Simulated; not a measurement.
# LaSe: pressure against volume, part 2 of 2

How stiff is LaSe, and at what volume does the pressure vanish? The cell is scaled evenly, atoms carried along, and solved with LAPW, PAW and all-electron datasets made for the crystal.

DFT PBEsol; a database cell (COD). «Crystal datasets» are all-electron PAW datasets made for this crystal.

**10. Volume × 1.02, crystal datasets**

File input.yaml:

```yaml
crystal:
  lattice:
    - [0.0, 3.0440270737, 3.0440270737]
    - [3.0440270737, 0.0, 3.0440270737]
    - [3.0440270737, 3.0440270737, 0.0]
  atoms:
    - { symbol: La, position: [0.0, 0.0, 0.0] }
    - { symbol: Se, position: [0.5, 0.5, 0.5] }
kpoints:
  mp_grid: { grid: [7, 7, 7] }
scf:
  occupations: { method: fermi_dirac, width: 0.02 }
hamiltonian:
  xc: pbesol
  pseudopotentials: { kind: all_electron, datasets: crystal }
output:
  forces: true
  stress: true
  eigenvalues: true
  efg: { contact_densities: true }
```

Run with:

```
> dft run input.yaml --threads 1 --pin off --max-ram 3072MiB --backend cpu --events-out ev --progress --plain --runs-dir out
```

What it wrote, cut to the lines that bear on the results:

```text
[...]
band count auto-derived: 22 (N_el = 17.0; filled up to band 9; 13 by the electrons, moments and atoms)
La: output.efg is read without spin–orbit coupling, which moves field gradients at and beside such atoms by some per cent and up to a factor of two; PAW files take it under magnetization.noncollinear and magnetization.spin_orbit
[...]
Pseudopotentials: kind: all_electron
Pseudopotential: La, paw, valence charge 11, recommended cutoff 260 eV (normal), Koelling and Harmon's equation, gaussian nucleus
Pseudopotential: Se, paw, valence charge 16, recommended cutoff 260 eV (normal), Koelling and Harmon's equation, gaussian nucleus
Functional definition: PBEsol
[...]
Crystal: 2 atoms, lattice volume = 56.413 Å³
Basis set: ecut = 260 eV, 537 PW (Γ), exchange–correlation on 48×48×48 points (8 copies of the dense FFT grid, shifted against one another)
[...]
--- Stress (GPa, compression-positive) ---
       -2.364054      -0.000000      -0.000000
        0.000000      -2.364054       0.000000
        0.000000       0.000000      -2.364054
  P = ⅓ Tr σ = -2.3641 GPa (-23.641 kbar)
  It holds what live shells' own plane waves past their cutoff add
--- PAW observables at the nuclei: V_zz in 10²¹ V/m², potentials from the cell's mean, atoms counted from 1 ---
  atom   1  La V_zz =    +0.000000   η = 0.0000   by run symmetry: forbidden
            electrostatic potential = -9873.778480 V   contact ρ = 2243553.890269 e/Å³
  atom   2  Se V_zz =    -0.000000   η = 0.0000   by run symmetry: forbidden
            electrostatic potential = -4712.265674 V   contact ρ = 262456.160791 e/Å³
--- Band table (eV; the first three rows and the last of 20) ---
  k-point 0: bands = ["-19.1435", "-2.7171", "-2.7171", "-2.7171", "-0.0100", "11.1797", "11.1797", "11.1797", "14.2066", "14.2066", "14.2066", "15.0615", "15.0930", "15.0930", "15.2413", "15.8207", "15.8207", "15.8207", "16.2547", "16.2547"]
[...]
```

It took 3.9 s on 1 thread of Intel Xeon 6975P-C (Granite Rapids), shared host; peak memory 0.53 GiB.

Result: pressure -2.36 GPa; no gap.

**11. Volume × 1.06, LAPW**

File input.yaml:

```yaml
crystal:
  lattice:
    - [0.0, 3.083309175, 3.083309175]
    - [3.083309175, 0.0, 3.083309175]
    - [3.083309175, 3.083309175, 0.0]
  atoms:
    - { symbol: La, position: [0.0, 0.0, 0.0] }
    - { symbol: Se, position: [0.5, 0.5, 0.5] }
kpoints:
  mp_grid: { grid: [7, 7, 7] }
  band_path:
    path:
      - [0.0, 0.0, 0.0]
      - [0.5, 0.0, 0.5]
      - [0.625, 0.25, 0.625]
      - [0.375, 0.375, 0.75]
      - [0.0, 0.0, 0.0]
      - [0.5, 0.5, 0.5]
      - [0.5, 0.25, 0.75]
      - [0.5, 0.0, 0.5]
    npoints: 5
scf:
  occupations: { method: fermi_dirac, width: 0.02 }
hamiltonian:
  xc: pbesol
  pseudopotentials: { kind: all_electron, lapw: { basis_error: 0.00025 } }
output:
  forces: true
  stress: true
  eigenvalues: true
```

Run with:

```
> dft run input.yaml --threads 1 --pin off --max-ram 3072MiB --backend cpu --events-out ev --progress --plain --runs-dir out
```

What it wrote, cut to the lines that bear on the results:

```text
LAPW: plane waves up to 7.150 Å⁻¹, error target 2.5e-4 eV per atom; small_component_spin mean_spin; Se in spheres of 1.513 Å, 24 of its electrons in bands, Dirac shells []; La in spheres of 1.570 Å, 29 of its electrons in bands, Dirac shells []
[...]
[... 4 set-up lines as earlier in the session ...]
[...]
Crystal: 2 atoms, lattice volume = 58.625 Å³
Basis set: ecut = 194.76291077629097 eV, 339 PW (Γ), exchange–correlation at level 2
Bands: 32, of which v1, the nominal top of the filled ones, is band 27 counted from 1 (26 counted from 0)
[... 1 set-up line as earlier in the session ...]
Space group: Fm-3m (ITA 225), of the structure as read, at distance tolerance 3.9e-5 Å
k-points: 20 of 343
[...]
the basis was enlarged: its passes take 169.8 KiB over the memory plan, 1 of 1 planned eigensolver slots
[...]
SCF iter   9: F=-297104.200438 eV  HF=-297104.200438 eV  |F-HF|=6.17e-9  |Δ(HF+E_count)|=   9.80e-8  Δρ=6.20e-6  dr2=3.34e-8  ethr=5.67e-10  ⟨swp⟩=3.0  Hψ=2120  notcnv=0
[...]
NSCF: frozen V_eff on 36 k-points
SCF converged after 9 iterations
Free energy (F): -297104.200438 eV
[...]
E sigma→0 (E₀):  -297104.198583 eV
Entropy (-TS):   -0.003711 eV (-1.855 meV/atom)
Fermi energy:    13.603844 eV
[...]
--- Forces (eV/Å), atoms counted from 1 ---
  atom   1  La     0.00000000    -0.00000000     0.00000000
  atom   2  Se    -0.00000000     0.00000000     0.00000000
[...]
--- Stress (GPa, compression-positive) ---
       -4.677101       0.000000       0.000000
        0.000000      -4.677101      -0.000000
        0.000000      -0.000000      -4.677101
  P = ⅓ Tr σ = -4.6771 GPa (-46.771 kbar)
--- Band table (eV; the first three rows and the last of 20) ---
[...]
```

Wall time 7.3 s (1 thread of Intel Xeon 6975P-C (Granite Rapids), shared host); peak memory 0.33 GiB.

This run gives: pressure -4.68 GPa; no gap.

**12. Volume × 1.06, PAW**

File input.yaml:

```yaml
crystal:
  lattice:
    - [0.0, 3.083309175, 3.083309175]
    - [3.083309175, 0.0, 3.083309175]
    - [3.083309175, 3.083309175, 0.0]
  atoms:
    - { symbol: La, position: [0.0, 0.0, 0.0] }
    - { symbol: Se, position: [0.5, 0.5, 0.5] }
kpoints:
  mp_grid: { grid: [7, 7, 7] }
scf:
  occupations: { method: fermi_dirac, width: 0.02 }
hamiltonian:
  xc: pbesol
  pseudopotentials: { kind: paw }
output:
  forces: true
  stress: true
  eigenvalues: true
  efg: { contact_densities: true }
```

Run with:

```
> dft run input.yaml --threads 1 --pin off --max-ram 3072MiB --backend cpu --events-out ev --progress --plain --runs-dir out
```

What it wrote, cut to the lines that bear on the results:

```text
La: output.efg is read without spin–orbit coupling, which moves field gradients at and beside such atoms by some per cent and up to a factor of two; PAW files take it under magnetization.noncollinear and magnetization.spin_orbit
[...]
[... 4 set-up lines as earlier in the session ...]
[...]
Crystal: 2 atoms, lattice volume = 58.625 Å³
Basis set: ecut = 420 eV, 1139 PW (Γ), exchange–correlation on 60×60×60 points (8 copies of the dense FFT grid, shifted against one another)
Bands: 18, of which v1, the nominal top of the filled ones, is band 14 counted from 1 (13 counted from 0)
[... 2 set-up lines as earlier in the session ...]
k-points: 20 of 343
[...]
  atom   1  La    -0.00000000     0.00000000     0.00000000
  atom   2  Se     0.00000000    -0.00000000     0.00000000
[...]
--- Stress (GPa, compression-positive) ---
       -4.694264      -0.000000       0.000000
       -0.000000      -4.694264      -0.000000
       -0.000000       0.000000      -4.694264
  P = ⅓ Tr σ = -4.6943 GPa (-46.943 kbar)
--- PAW observables at the nuclei: V_zz in 10²¹ V/m², potentials from the cell's mean, atoms counted from 1 ---
  atom   1  La V_zz =    -0.000000   η = 0.0000   by run symmetry: forbidden
            electrostatic potential = -9875.270394 V   contact ρ = 2244004.073475 e/Å³
  atom   2  Se V_zz =    +0.000000   η = 0.0000   by run symmetry: forbidden
            electrostatic potential = -4713.319255 V   contact ρ = 262388.482265 e/Å³
--- Band table (eV; the first three rows and the last of 20) ---
  k-point 0: bands = ["-37.1406", "-37.1406", "-37.1325", "-37.1325", "-37.1325", "-22.0018", "-5.5743", "-5.5743", "-5.5743", "-2.6744", "8.4456", "8.4456", "8.4456", "11.4813", "11.4813", "11.4813", "12.1006", "12.3198"]
[...]
```

It took 2.3 s on 1 thread of Intel Xeon 6975P-C (Granite Rapids), shared host; peak memory 0.45 GiB.

In short: pressure -4.69 GPa; no gap.

**13. Volume × 1.06, crystal datasets**

input.yaml, as its differences from that of step 12:

```diff
@@ -14,3 +14,3 @@
   xc: pbesol
-  pseudopotentials: { kind: paw }
+  pseudopotentials: { kind: all_electron, datasets: crystal }
 output:
```

Run with:

```
> dft run input.yaml --threads 1 --pin off --max-ram 3072MiB --backend cpu --events-out ev --progress --plain --runs-dir out
```

What it wrote, cut to the lines that bear on the results:

```text
[...]
band count auto-derived: 22 (N_el = 17.0; filled up to band 9; 13 by the electrons, moments and atoms)
La: output.efg is read without spin–orbit coupling, which moves field gradients at and beside such atoms by some per cent and up to a factor of two; PAW files take it under magnetization.noncollinear and magnetization.spin_orbit
[...]
[... 4 set-up lines as earlier in the session ...]
[...]
Crystal: 2 atoms, lattice volume = 58.625 Å³
Basis set: ecut = 260 eV, 537 PW (Γ), exchange–correlation on 48×48×48 points (8 copies of the dense FFT grid, shifted against one another)
[...]
--- Stress (GPa, compression-positive) ---
       -4.677960       0.000000       0.000000
        0.000000      -4.677960       0.000000
        0.000000       0.000000      -4.677960
  P = ⅓ Tr σ = -4.6780 GPa (-46.780 kbar)
  It holds what live shells' own plane waves past their cutoff add
--- PAW observables at the nuclei: V_zz in 10²¹ V/m², potentials from the cell's mean, atoms counted from 1 ---
  atom   1  La V_zz =    -0.000000   η = 0.0000   by run symmetry: forbidden
            electrostatic potential = -9873.028997 V   contact ρ = 2243552.464126 e/Å³
  atom   2  Se V_zz =    -0.000000   η = 0.0000   by run symmetry: forbidden
            electrostatic potential = -4711.665564 V   contact ρ = 262456.455158 e/Å³
--- Band table (eV; the first three rows and the last of 20) ---
  k-point 0: bands = ["-19.8441", "-3.4175", "-3.4175", "-3.4175", "-0.5186", "10.6017", "10.6017", "10.6017", "13.6367", "13.6367", "13.6367", "14.2565", "14.4746", "14.4746", "14.5685", "15.0887", "15.0887", "15.0887", "15.4852", "15.4852"]
[...]
```

It took 4 s on 1 thread of Intel Xeon 6975P-C (Granite Rapids), shared host; peak memory 0.52 GiB.

Read from it: pressure -4.68 GPa; no gap.

**14. Fits**

| method | volume (Å³/atom) | F above the lowest (meV/atom) | pressure (GPa) |
| --- | --- | --- | --- |
| LAPW | 26.547 | 5.0 | 2.25 |
| LAPW | 27.377 | 0.0 | -0.25 |
| LAPW | 28.206 | 6.9 | -2.36 |
| LAPW | 29.312 | 31.5 | -4.68 |
| PAW | 26.547 | 4.9 | 2.23 |
| PAW | 27.377 | 0.0 | -0.27 |
| PAW | 28.206 | 7.0 | -2.38 |
| PAW | 29.312 | 31.8 | -4.69 |
| crystal datasets | 26.547 | – | 2.25 |
| crystal datasets | 27.377 | – | -0.25 |
| crystal datasets | 28.206 | – | -2.36 |
| crystal datasets | 29.312 | – | -4.68 |

**15. What came out**

What follows sums up all 2 parts.

| quantity | value |
| --- | --- |
| equilibrium volume (LAPW) | 27.287 Å³/atom |
| bulk modulus (LAPW) | 77 GPa |
| its pressure derivative (LAPW) | 4.6 |
| equilibrium volume (PAW) | 27.279 Å³/atom |
| bulk modulus (PAW) | 77 GPa |
| its pressure derivative (PAW) | 4.6 |
| equilibrium volume (crystal datasets) | 27.287 Å³/atom |
| bulk modulus (crystal datasets) | 77 GPa |
| its pressure derivative (crystal datasets) | 4.6 |

What this shows: By LAPW, the pressure vanishes at 27.29 Å³/atom (-1.3 % from the starting cell) and the bulk modulus there is 77 GPa (Birch-Murnaghan, third order). PAW's volume lies -0.03 % and its modulus less than 0.1 % from LAPW's. No thermal or zero-point expansion is included. Spin-orbit coupling is left out, though the cell holds La; in elements this heavy it can shift bands and gaps by tenths of an eV.
